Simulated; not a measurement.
# GaGeH2 (quartet): correlated methods under varied settings

Aim: run GaGeH2 (quartet) at one geometry under a spread of methods and options, and see what each costs and gives.

Program: an electronic-structure code, Gaussian basis. Level of theory: the settings change from run to run. These are calculated values, not measurements.

17 further runs of the same task are left out: 1 for a known fault of the program, 1 for a mislabelled method, 4 that didn't finish, 11 set aside as unsound or not needed.

## Step 1: The system

The geometry is a PBE0/def2-TZVP stationary point (not a proven minimum) of the parent state, kept for this charge and spin. No spin-orbit coupling is included. The filled d shell of Ge, Ga may be among the frozen orbitals whatever the setting's name suggests; the logs give the count.

4 atoms, charge 0, spin multiplicity 4.

Atoms are counted from 1 here; the program's logs count them from 0.

Bond lengths: Ge1–Ga2 2.339 Å, Ge1–H3 1.691 Å, Ga2–H4 1.582 Å. Angles: Ga2–Ge1–H3 58.6°, Ge1–Ga2–H4 163.6°.

## Step 2: CCSD(T) on ROHF/6-31G

File in.yaml:

```yaml
crystal:
  periodic: [false, false, false]
  atoms:
    - {symbol: Ge, position_ang: [0.000000, -0.003654, 1.162916]}
    - {symbol: Ga, position_ang: [0.000000, -0.022851, -1.176473]}
    - {symbol: H, position_ang: [0.000000, 1.432545, 0.269458]}
    - {symbol: H, position_ang: [0.000000, 0.411477, -2.697219]}
basis:
  gaussian: {orbitals: 6-31G, fitting: {mean_field: def2-universal-jkfit}}
magnetization: {spin_polarized: false, initial_magnetization: 3}
correlation: {method: ccsd_t, electrons: outside_noble_gas, diis_vectors: 2}
accuracy: high
output: {forces: true}
```

On the command line:

```bash
dft run in.yaml --threads 1 --pin off --events-out ev --progress --plain --max-ram 2393MiB
```

What it wrote:

```text
Functional definition: HF
  name "HF"
  cite "Fock, Z. Phys. 61, 126 (1930) doi:10.1007/BF01340294"
  parent pbe
  exchange = exact_x
  correlation = 0
568 factors; integrals over basis functions are off by at most 9.7e-2 eV
mean field evaluation 1: about -108815.8984 eV, gradient 8.1e0 eV
mean field evaluation 2: about -108816.5807 eV, gradient 4.0e0 eV
mean field evaluation 4: about -108816.7417 eV, gradient 6.4e-1 eV
mean field evaluation 8: about -108816.7580 eV, gradient 9.2e-6 eV
mean field evaluation 16: about -108816.7679 eV, gradient 9.8e-9 eV
mean field evaluation 32: about -108816.7580 eV, gradient 6.3e-6 eV
mean field evaluation 64: about -108816.7421 eV, gradient 5.9e-1 eV
mean field evaluation 96: about -108816.7679 eV, gradient 5.2e-4 eV
mean field evaluation 128: about -108815.0097 eV, gradient 2.6e0 eV
mean field evaluation 160: about -108814.2774 eV, gradient 2.4e0 eV
mean field evaluation 192: about -108816.7163 eV, gradient 2.1e-1 eV
mean field evaluation 224: about -108815.2830 eV, gradient 5.4e-2 eV
mean field evaluation 256: about -108813.1241 eV, gradient 4.5e0 eV
mean field evaluation 288: about -108816.7212 eV, gradient 3.3e-3 eV
mean field evaluation 320: about -108815.2832 eV, gradient 2.3e-3 eV
mean field evaluation 352: about -108813.3796 eV, gradient 1.8e-1 eV
mean field evaluation 384: about -108816.7579 eV, gradient 8.0e-2 eV
mean field evaluation 416: about -108815.0983 eV, gradient 4.2e-3 eV
mean field evaluation 448: about -108814.4895 eV, gradient 7.6e0 eV
mean field -108816.76792902 eV, -3998.9424627371 hartree, gradient 9.8e-9 eV, S^2 3.750000; 17 other end points of the search recorded, 0 dependent functions left out
mean field evaluation 480: about -108816.7489 eV, gradient 1.9e0 eV
mean field evaluation 512: about -108816.0652 eV, gradient 3.2e0 eV
determinant -108816.76792902 eV, -3998.9424627371 hartree, with singles and doubles -108819.32842394 eV, -3999.0365591897 hartree
determinant -108816.75799444 eV, -3998.9420976480 hartree, with singles and doubles -108819.36317147 eV, -3999.0378361380 hartree
determinant -108816.72115406 eV, -3998.9407437890 hartree, with singles and doubles -108819.23950572 eV, -3999.0332915056 hartree
determinant -108815.28322251 eV, -3998.8879007792 hartree, with singles and doubles -108818.14845686 eV, -3998.9931961994 hartree
determinant -108815.10561438 eV, -3998.8813738010 hartree, with singles and doubles -108817.81144808 eV, -3998.9808113553 hartree
determinant -108815.09826271 eV, -3998.8811036318 hartree, with singles and doubles -108817.83988780 eV, -3998.9818564956 hartree
determinant -108815.03526039 eV, -3998.8787883392 hartree, with singles and doubles -108817.67580442 eV, -3998.9758265424 hartree
determinant -108813.92295647 eV, -3998.8379119241 hartree, with singles and doubles -108816.77765951 eV, -3998.9428203258 hartree
determinant -108813.38184427 eV, -3998.8180264177 hartree, with singles and doubles -108816.21811807 eV, -3998.9222575574 hartree
determinant -108816.76792902 eV, -3998.9424627371 hartree, with singles and doubles -108819.37017284 eV, -3999.0380934336 hartree
determinant -108816.75799444 eV, -3998.9420976480 hartree, with singles and doubles -108819.37464693 eV, -3999.0382578533 hartree
determinant -108816.72115406 eV, -3998.9407437890 hartree, with singles and doubles -108819.24313986 eV, -3999.0334250576 hartree
mean field evaluation 544: about -108816.7580 eV, gradient 2.7e-8 eV
28 core orbitals not correlated: weight in the atoms' cores, before any rotation towards them, 0.994 or more for the frozen orbitals, at most 0.004 for the correlated occupied ones
reference -108816.75799444 eV, -3998.9420976480 hartree; 6, 3 occupied and 28, 31 virtual orbitals, 568 factors
second order -1.85019139 eV of doubles, -0.04965668 eV of singles
cycle   1  -2.61665234 eV  change    1.5e-7 eV  update   3.3e-6
cycle   2  -2.61665245 eV  change   -1.1e-7 eV  update   2.7e-6
cycle   3  -2.61665243 eV  change    1.3e-8 eV  update   1.8e-6
cycle   4  -2.61665258 eV  change   -1.5e-7 eV  update   1.6e-6
cycle   5  -2.61665261 eV  change   -2.2e-8 eV  update   1.4e-6
cycle   6  -2.61665257 eV  change    3.5e-8 eV  update   1.2e-6
cycle   7  -2.61665261 eV  change   -3.9e-8 eV  update   1.1e-6
cycle   8  -2.61665269 eV  change   -7.8e-8 eV  update   9.7e-7
cycle   9  -2.61665257 eV  change    1.2e-7 eV  update   7.8e-7
cycle  10  -2.61665258 eV  change   -9.2e-9 eV  update   6.4e-7
cycle  11  -2.61665255 eV  change    3.3e-8 eV  update   4.7e-7
cycle  12  -2.61665266 eV  change   -1.1e-7 eV  update   3.1e-7
cycle  13  -2.61665264 eV  change    2.1e-8 eV  update   2.3e-7
cycle  14  -2.61665266 eV  change   -2.8e-8 eV  update   2.1e-7
cycle  15  -2.61665264 eV  change    2.1e-8 eV  update   1.8e-7
cycle  16  -2.61665263 eV  change    1.4e-8 eV  update   1.7e-7
cycle  17  -2.61665267 eV  change   -4.0e-8 eV  update   1.8e-7
cycle  18  -2.61665269 eV  change   -1.6e-8 eV  update   1.5e-7
cycle  19  -2.61665268 eV  change    2.4e-9 eV  update   1.4e-7
cycle  20  -2.61665268 eV  change    4.9e-9 eV  update   1.3e-7
cycle  21  -2.61665268 eV  change    2.1e-9 eV  update   1.1e-7
cycle  22  -2.61665268 eV  change   -6.3e-9 eV  update   9.7e-8
cycle  23  -2.61665268 eV  change    1.3e-9 eV  update   6.9e-8
cycle  24  -2.61665268 eV  change   1.3e-10 eV  update   4.4e-8
cycle  25  -2.61665268 eV  change   6.6e-10 eV  update   2.8e-8
cycle  26  -2.61665268 eV  change  -7.9e-10 eV  update   2.1e-8
cycle  27  -2.61665268 eV  change   -1.0e-9 eV  update   1.7e-8
cycle  28  -2.61665268 eV  change   -1.0e-9 eV  update   1.3e-8
cycle  29  -2.61665268 eV  change  -5.0e-10 eV  update   1.1e-8
cycle  30  -2.61665268 eV  change  -2.8e-10 eV  update   1.1e-8
cycle  31  -2.61665268 eV  change  -6.4e-11 eV  update   1.0e-8
cycle  32  -2.61665268 eV  change   7.1e-11 eV  update   9.7e-9
cycle  33  -2.61665268 eV  change   1.7e-10 eV  update   8.9e-9
cycle  34  -2.61665268 eV  change   9.2e-11 eV  update   7.8e-9
cycle  35  -2.61665268 eV  change   6.5e-12 eV  update   6.7e-9
cycle  36  -2.61665268 eV  change  -1.0e-10 eV  update   5.6e-9
cycle  37  -2.61665268 eV  change  -1.3e-10 eV  update   4.3e-9
cycle  38  -2.61665268 eV  change  -5.7e-11 eV  update   3.0e-9
cycle  39  -2.61665268 eV  change   3.5e-12 eV  update   2.3e-9
cycle  40  -2.61665268 eV  change   3.7e-11 eV  update   1.9e-9
cycle  41  -2.61665268 eV  change   5.7e-11 eV  update   1.7e-9
cycle  42  -2.61665268 eV  change   6.3e-11 eV  update   1.6e-9
cycle  43  -2.61665268 eV  change   5.5e-11 eV  update   1.4e-9
cycle  44  -2.61665268 eV  change   4.2e-11 eV  update   1.4e-9
cycle  45  -2.61665268 eV  change   2.6e-11 eV  update   1.3e-9
cycle  46  -2.61665268 eV  change   2.4e-11 eV  update   1.2e-9
cycle  47  -2.61665268 eV  change   8.8e-12 eV  update   1.1e-9
perturbative correction -0.07458308 eV, -0.0027408778 hartree
the calculation of the forces begins
Total energy: -108819.44923021 eV, -3999.0409987383 hartree
Atom 0 at     0.000000    -0.003654     1.162916 Å, force    -0.000000     0.162186     2.577667 eV/Å
Atom 1 at     0.000000    -0.022851    -1.176473 Å, force     0.000000    -1.891341    -2.016198 eV/Å
Atom 2 at     0.000000     1.432545     0.269458 Å, force    -0.000000     0.579851    -0.328655 eV/Å
Atom 3 at     0.000000     0.411477    -2.697219 Å, force    -0.000000     1.149303    -0.232814 eV/Å
Dipole moment:    -0.000000     0.232184     0.096455 e Å
```

Run time: 24 s. Hardware: 1 thread of Intel Xeon Platinum 8488C, shared host.

From the report: correlation -2.6912 eV; T1 0.034; largest double amplitude 0.05.

## Step 3: CCSDT on ROHF/STO-3G

in.yaml: that of step 2 with these lines changed.

```diff
@@ -8,6 +8,4 @@
 basis:
-  gaussian: {orbitals: 6-31G, fitting: {mean_field: def2-universal-jkfit}}
+  gaussian: {orbitals: STO-3G}
 magnetization: {spin_polarized: false, initial_magnetization: 3}
-correlation: {method: ccsd_t, electrons: outside_noble_gas, diis_vectors: 2}
-accuracy: high
-output: {forces: true}
+correlation: {method: ccsdt, electrons: valence}
```

Launched as before.

What it wrote:

```text
Functional definition: HF
  name "HF"
  cite "Fock, Z. Phys. 61, 126 (1930) doi:10.1007/BF01340294"
  parent pbe
  exchange = exact_x
  correlation = 0
478 factors; integrals over basis functions are off by at most 3.6e-8 eV
mean field evaluation 1: about -107581.3092 eV, gradient 3.7e1 eV
mean field evaluation 2: about -107581.3232 eV, gradient 3.7e1 eV
mean field evaluation 4: about -107583.2859 eV, gradient 2.4e1 eV
mean field evaluation 8: about -107586.4767 eV, gradient 8.4e0 eV
mean field evaluation 16: about -107587.4779 eV, gradient 2.1e-1 eV
mean field evaluation 32: about -107587.0502 eV, gradient 4.8e0 eV
mean field evaluation 64: about -107587.4451 eV, gradient 2.7e-1 eV
mean field evaluation 96: about -107587.1310 eV, gradient 1.3e-1 eV
mean field evaluation 128: about -107587.4784 eV, gradient 2.7e-1 eV
mean field evaluation 160: about -107587.2856 eV, gradient 3.8e0 eV
mean field evaluation 192: about -107584.1500 eV, gradient 1.3e1 eV
mean field evaluation 224: about -107584.3392 eV, gradient 3.4e0 eV
mean field evaluation 256: about -107586.3289 eV, gradient 4.5e0 eV
mean field evaluation 288: about -107583.1873 eV, gradient 1.5e1 eV
mean field evaluation 320: about -107587.3283 eV, gradient 4.7e-2 eV
mean field evaluation 352: about -107585.2604 eV, gradient 8.7e0 eV
mean field evaluation 384: about -107583.2245 eV, gradient 1.6e-2 eV
mean field evaluation 416: about -107584.1168 eV, gradient 9.2e-1 eV
mean field evaluation 448: about -107578.1707 eV, gradient 1.8e1 eV
mean field evaluation 480: about -107584.5939 eV, gradient 3.0e0 eV
mean field evaluation 512: about -107584.2482 eV, gradient 9.9e-1 eV
mean field evaluation 544: about -107584.3609 eV, gradient 1.9e-1 eV
mean field evaluation 576: about -107584.8651 eV, gradient 8.3e0 eV
mean field evaluation 608: about -107581.4388 eV, gradient 1.1e1 eV
mean field evaluation 640: about -107584.0635 eV, gradient 4.1e0 eV
mean field evaluation 672: about -107584.7628 eV, gradient 1.3e-1 eV
mean field evaluation 704: about -107587.0701 eV, gradient 1.6e-1 eV
mean field evaluation 736: about -107584.7014 eV, gradient 2.1e-2 eV
mean field evaluation 768: about -107584.6062 eV, gradient 2.5e-4 eV
mean field evaluation 800: about -107583.2246 eV, gradient 2.6e-2 eV
mean field evaluation 832: about -107584.3138 eV, gradient 2.9e-4 eV
mean field -107587.47883943 eV, -3953.7669219367 hartree, gradient 9.0e-7 eV, S^2 3.750000; 26 other end points of the search recorded, 0 dependent functions left out
mean field evaluation 864: about -107587.7079 eV, gradient 1.7e-3 eV
mean field evaluation 896: about -107587.7100 eV, gradient 7.8e-2 eV
mean field evaluation 928: about -107587.7067 eV, gradient 7.9e-2 eV
determinant -107587.47883943 eV, -3953.7669219367 hartree, with singles and doubles -107589.99160299 eV, -3953.8592642941 hartree
determinant -107587.47429286 eV, -3953.7667548533 hartree, with singles and doubles -107589.98382614 eV, -3953.8589785004 hartree
determinant -107587.41323888 eV, -3953.7645111611 hartree, with singles and doubles -107589.92709434 eV, -3953.8568936452 hartree
determinant -107587.32725828 eV, -3953.7613514321 hartree, with singles and doubles -107589.82132261 eV, -3953.8530066057 hartree
determinant -107587.13143503 eV, -3953.7541550603 hartree, with singles and doubles -107589.34049238 eV, -3953.8353364207 hartree
determinant -107587.12088997 eV, -3953.7537675368 hartree, with singles and doubles -107589.34129215 eV, -3953.8353658116 hartree
determinant -107586.99604848 eV, -3953.7491796964 hartree, with singles and doubles -107589.23491284 eV, -3953.8314564442 hartree
determinant -107584.76948838 eV, -3953.6673551222 hartree, with singles and doubles -107586.97879952 eV, -3953.7485458088 hartree
determinant -107584.70220706 eV, -3953.6648825792 hartree, with singles and doubles -107587.99715457 eV, -3953.7859696666 hartree
determinant -107584.70139518 eV, -3953.6648527430 hartree, with singles and doubles -107587.99706971 eV, -3953.7859665481 hartree
determinant -107584.60621057 eV, -3953.6613547733 hartree, with singles and doubles -107586.84726349 eV, -3953.7437119489 hartree
determinant -107584.42251099 eV, -3953.6546039383 hartree, with singles and doubles -107586.92020282 eV, -3953.7463924201 hartree
determinant -107584.31375194 eV, -3953.6506071169 hartree, with singles and doubles -107587.65369747 eV, -3953.7733478512 hartree
determinant -107584.29984836 eV, -3953.6500961696 hartree, with singles and doubles -107586.81256163 eV, -3953.7424366791 hartree
determinant -107584.10995058 eV, -3953.6431175549 hartree, with singles and doubles -107586.64946823 eV, -3953.7364431071 hartree
determinant -107587.47883943 eV, -3953.7669219367 hartree, with singles and doubles -107589.99279821 eV, -3953.8593082178 hartree
determinant -107587.47429286 eV, -3953.7667548533 hartree, with singles and doubles -107589.98515450 eV, -3953.8590273167 hartree
determinant -107587.41323888 eV, -3953.7645111611 hartree, with singles and doubles -107589.92887487 eV, -3953.8569590784 hartree
determinant -107587.32725828 eV, -3953.7613514321 hartree, with singles and doubles -107589.82251152 eV, -3953.8530502972 hartree
mean field evaluation 960: about -107587.4788 eV, gradient 4.0e-5 eV
18 core orbitals not correlated: weight in the atoms' cores, before any rotation towards them, 0.999 or more for the frozen orbitals, at most 0.001 for the correlated occupied ones
reference -107587.47883943 eV, -3953.7669219367 hartree; 16, 13 occupied and 4, 7 virtual orbitals, 478 factors
second order -1.61560786 eV of doubles, -0.08714926 eV of singles
cycle   1  -2.18781572 eV  change   -4.8e-1 eV  update   8.3e-2
cycle   2  -2.53382135 eV  change   -3.5e-1 eV  update   3.9e-2
cycle   3  -2.56171620 eV  change   -2.8e-2 eV  update   1.4e-2
cycle   4  -2.57287582 eV  change   -1.1e-2 eV  update   8.6e-3
cycle   5  -2.57725779 eV  change   -4.4e-3 eV  update   5.7e-3
cycle   6  -2.57810356 eV  change   -8.5e-4 eV  update   3.6e-3
cycle   7  -2.57787990 eV  change    2.2e-4 eV  update   2.3e-3
cycle   8  -2.57787831 eV  change    1.6e-6 eV  update   1.8e-3
cycle   9  -2.57832535 eV  change   -4.5e-4 eV  update   1.8e-3
cycle  10  -2.57865397 eV  change   -3.3e-4 eV  update   2.0e-3
cycle  11  -2.57884742 eV  change   -1.9e-4 eV  update   2.1e-3
cycle  12  -2.57915063 eV  change   -3.0e-4 eV  update   1.7e-3
cycle  13  -2.57921832 eV  change   -6.8e-5 eV  update   1.0e-3
cycle  14  -2.57931053 eV  change   -9.2e-5 eV  update   9.3e-4
cycle  15  -2.57943141 eV  change   -1.2e-4 eV  update   8.6e-4
cycle  16  -2.57954976 eV  change   -1.2e-4 eV  update   9.8e-4
cycle  17  -2.57968250 eV  change   -1.3e-4 eV  update   1.0e-3
cycle  18  -2.57978088 eV  change   -9.8e-5 eV  update   7.5e-4
cycle  19  -2.57985277 eV  change   -7.2e-5 eV  update   5.3e-4
cycle  20  -2.57993251 eV  change   -8.0e-5 eV  update   5.2e-4
cycle  21  -2.58002511 eV  change   -9.3e-5 eV  update   7.9e-4
cycle  22  -2.58013472 eV  change   -1.1e-4 eV  update   7.6e-4
cycle  23  -2.58025864 eV  change   -1.2e-4 eV  update   5.1e-4
cycle  24  -2.58035641 eV  change   -9.8e-5 eV  update   4.0e-4
cycle  25  -2.58041623 eV  change   -6.0e-5 eV  update   4.0e-4
cycle  26  -2.58044883 eV  change   -3.3e-5 eV  update   4.5e-4
cycle  27  -2.58046171 eV  change   -1.3e-5 eV  update   5.3e-4
cycle  28  -2.58045761 eV  change    4.1e-6 eV  update   4.4e-4
cycle  29  -2.58046223 eV  change   -4.6e-6 eV  update   3.8e-4
cycle  30  -2.58048317 eV  change   -2.1e-5 eV  update   3.9e-4
cycle  31  -2.58050820 eV  change   -2.5e-5 eV  update   3.6e-4
cycle  32  -2.58053228 eV  change   -2.4e-5 eV  update   3.4e-4
cycle  33  -2.58055807 eV  change   -2.6e-5 eV  update   2.1e-4
cycle  34  -2.58057745 eV  change   -1.9e-5 eV  update   1.8e-4
cycle  35  -2.58058483 eV  change   -7.4e-6 eV  update   2.2e-4
cycle  36  -2.58058791 eV  change   -3.1e-6 eV  update   2.0e-4
cycle  37  -2.58058739 eV  change    5.1e-7 eV  update   2.2e-4
cycle  38  -2.58058442 eV  change    3.0e-6 eV  update   2.2e-4
cycle  39  -2.58058404 eV  change    3.8e-7 eV  update   2.4e-4
cycle  40  -2.58059122 eV  change   -7.2e-6 eV  update   2.9e-4
cycle  41  -2.58059888 eV  change   -7.7e-6 eV  update   2.6e-4
cycle  42  -2.58060703 eV  change   -8.2e-6 eV  update   2.3e-4
cycle  43  -2.58061709 eV  change   -1.0e-5 eV  update   1.5e-4
cycle  44  -2.58062692 eV  change   -9.8e-6 eV  update   1.4e-4
cycle  45  -2.58063063 eV  change   -3.7e-6 eV  update   1.8e-4
cycle  46  -2.58063484 eV  change   -4.2e-6 eV  update   1.6e-4
cycle  47  -2.58063639 eV  change   -1.5e-6 eV  update   1.6e-4
cycle  48  -2.58063588 eV  change    5.0e-7 eV  update   1.6e-4
cycle  49  -2.58063537 eV  change    5.1e-7 eV  update   1.7e-4
cycle  50  -2.58063729 eV  change   -1.9e-6 eV  update   1.8e-4
cycle  51  -2.58063738 eV  change   -9.8e-8 eV  update   1.5e-4
cycle  52  -2.58063847 eV  change   -1.1e-6 eV  update   1.4e-4
cycle  53  -2.58064020 eV  change   -1.7e-6 eV  update   1.0e-4
cycle  54  -2.58064301 eV  change   -2.8e-6 eV  update   9.1e-5
cycle  55  -2.58064262 eV  change    3.9e-7 eV  update   1.1e-4
cycle  56  -2.58064391 eV  change   -1.3e-6 eV  update   1.1e-4
cycle  57  -2.58064413 eV  change   -2.1e-7 eV  update   1.1e-4
cycle  58  -2.58064240 eV  change    1.7e-6 eV  update   1.1e-4
cycle  59  -2.58063962 eV  change    2.8e-6 eV  update   1.1e-4
cycle  60  -2.58063827 eV  change    1.3e-6 eV  update   1.3e-4
cycle  61  -2.58063438 eV  change    3.9e-6 eV  update   1.1e-4
cycle  62  -2.58063184 eV  change    2.5e-6 eV  update   1.1e-4
cycle  63  -2.58062934 eV  change    2.5e-6 eV  update   1.0e-4
cycle  64  -2.58062985 eV  change   -5.2e-7 eV  update   8.5e-5
cycle  65  -2.58062818 eV  change    1.7e-6 eV  update   1.1e-4
cycle  66  -2.58062739 eV  change    7.9e-7 eV  update   1.5e-4
cycle  67  -2.58062638 eV  change    1.0e-6 eV  update   1.6e-4
cycle  68  -2.58062180 eV  change    4.6e-6 eV  update   1.0e-4
cycle  69  -2.58061536 eV  change    6.4e-6 eV  update   1.1e-4
cycle  70  -2.58061116 eV  change    4.2e-6 eV  update   1.5e-4
cycle  71  -2.58060512 eV  change    6.0e-6 eV  update   1.4e-4
cycle  72  -2.58060217 eV  change    2.9e-6 eV  update   1.0e-4
cycle  73  -2.58060084 eV  change    1.3e-6 eV  update   1.2e-4
cycle  74  -2.58060392 eV  change   -3.1e-6 eV  update   8.3e-5
cycle  75  -2.58060572 eV  change   -1.8e-6 eV  update   1.0e-4
cycle   1  -2.58060742 eV  update   1.3e-4
cycle   2  -2.58060679 eV  change    6.4e-7 eV  update   1.8e-4
cycle   3  -2.58060437 eV  change    2.4e-6 eV  update   6.7e-5
cycle   4  -2.58060904 eV  change   -4.7e-6 eV  update   8.3e-5
cycle   5  -2.58062525 eV  change   -1.6e-5 eV  update   5.1e-5
cycle   6  -2.58064436 eV  change   -1.9e-5 eV  update   1.6e-4
cycle   7  -2.58064613 eV  change   -1.8e-6 eV  update   4.8e-5
cycle   8  -2.58064838 eV  change   -2.3e-6 eV  update   3.7e-5
cycle   9  -2.58064913 eV  change   -7.5e-7 eV  update   2.2e-5
cycle  10  -2.58064975 eV  change   -6.2e-7 eV  update   2.0e-5
cycle  11  -2.58065172 eV  change   -2.0e-6 eV  update   1.9e-5
cycle  12  -2.58065279 eV  change   -1.1e-6 eV  update   2.7e-5
cycle  13  -2.58065336 eV  change   -5.7e-7 eV  update   1.1e-5
cycle  14  -2.58065445 eV  change   -1.1e-6 eV  update   1.4e-5
cycle  15  -2.58065496 eV  change   -5.2e-7 eV  update   1.4e-5
cycle  16  -2.58065551 eV  change   -5.5e-7 eV  update   1.2e-5
cycle  17  -2.58065652 eV  change   -1.0e-6 eV  update   1.1e-5
cycle  18  -2.58065703 eV  change   -5.2e-7 eV  update   1.2e-5
cycle  19  -2.58065724 eV  change   -2.0e-7 eV  update   9.4e-6
cycle  20  -2.58065785 eV  change   -6.2e-7 eV  update   1.6e-5
cycle  21  -2.58065829 eV  change   -4.4e-7 eV  update   1.6e-5
cycle  22  -2.58065879 eV  change   -5.0e-7 eV  update   1.4e-5
cycle  23  -2.58066058 eV  change   -1.8e-6 eV  update   1.6e-5
cycle  24  -2.58066150 eV  change   -9.3e-7 eV  update   1.4e-5
cycle  25  -2.58066212 eV  change   -6.1e-7 eV  update   1.7e-5
cycle  26  -2.58066286 eV  change   -7.4e-7 eV  update   1.6e-5
cycle  27  -2.58066369 eV  change   -8.2e-7 eV  update   1.8e-5
cycle  28  -2.58066457 eV  change   -8.8e-7 eV  update   1.2e-5
cycle  29  -2.58066617 eV  change   -1.6e-6 eV  update   1.7e-5
cycle  30  -2.58066717 eV  change   -1.0e-6 eV  update   2.1e-5
cycle  31  -2.58066779 eV  change   -6.2e-7 eV  update   2.0e-5
cycle  32  -2.58066811 eV  change   -3.2e-7 eV  update   1.6e-5
cycle  33  -2.58066818 eV  change   -6.8e-8 eV  update   1.3e-5
cycle  34  -2.58066815 eV  change    3.0e-8 eV  update   7.1e-6
cycle  35  -2.58066827 eV  change   -1.3e-7 eV  update   7.1e-6
cycle  36  -2.58066850 eV  change   -2.2e-7 eV  update   7.9e-6
cycle  37  -2.58066883 eV  change   -3.3e-7 eV  update   8.9e-6
cycle  38  -2.58066923 eV  change   -4.1e-7 eV  update   6.5e-6
cycle  39  -2.58067004 eV  change   -8.1e-7 eV  update   8.9e-6
cycle  40  -2.58067049 eV  change   -4.5e-7 eV  update   1.0e-5
cycle  41  -2.58067077 eV  change   -2.7e-7 eV  update   1.0e-5
cycle  42  -2.58067089 eV  change   -1.2e-7 eV  update   8.3e-6
cycle  43  -2.58067097 eV  change   -7.5e-8 eV  update   6.4e-6
cycle  44  -2.58067100 eV  change   -3.3e-8 eV  update   2.8e-6
Total energy: -107590.05951043 eV, -3953.8617598467 hartree
```

Run time: 39 s. Hardware: 1 thread of Intel Xeon Platinum 8488C, shared host.

From the report: correlation -2.5807 eV; T1 0.020; largest double amplitude 0.09.

[end of part 1 of 2]
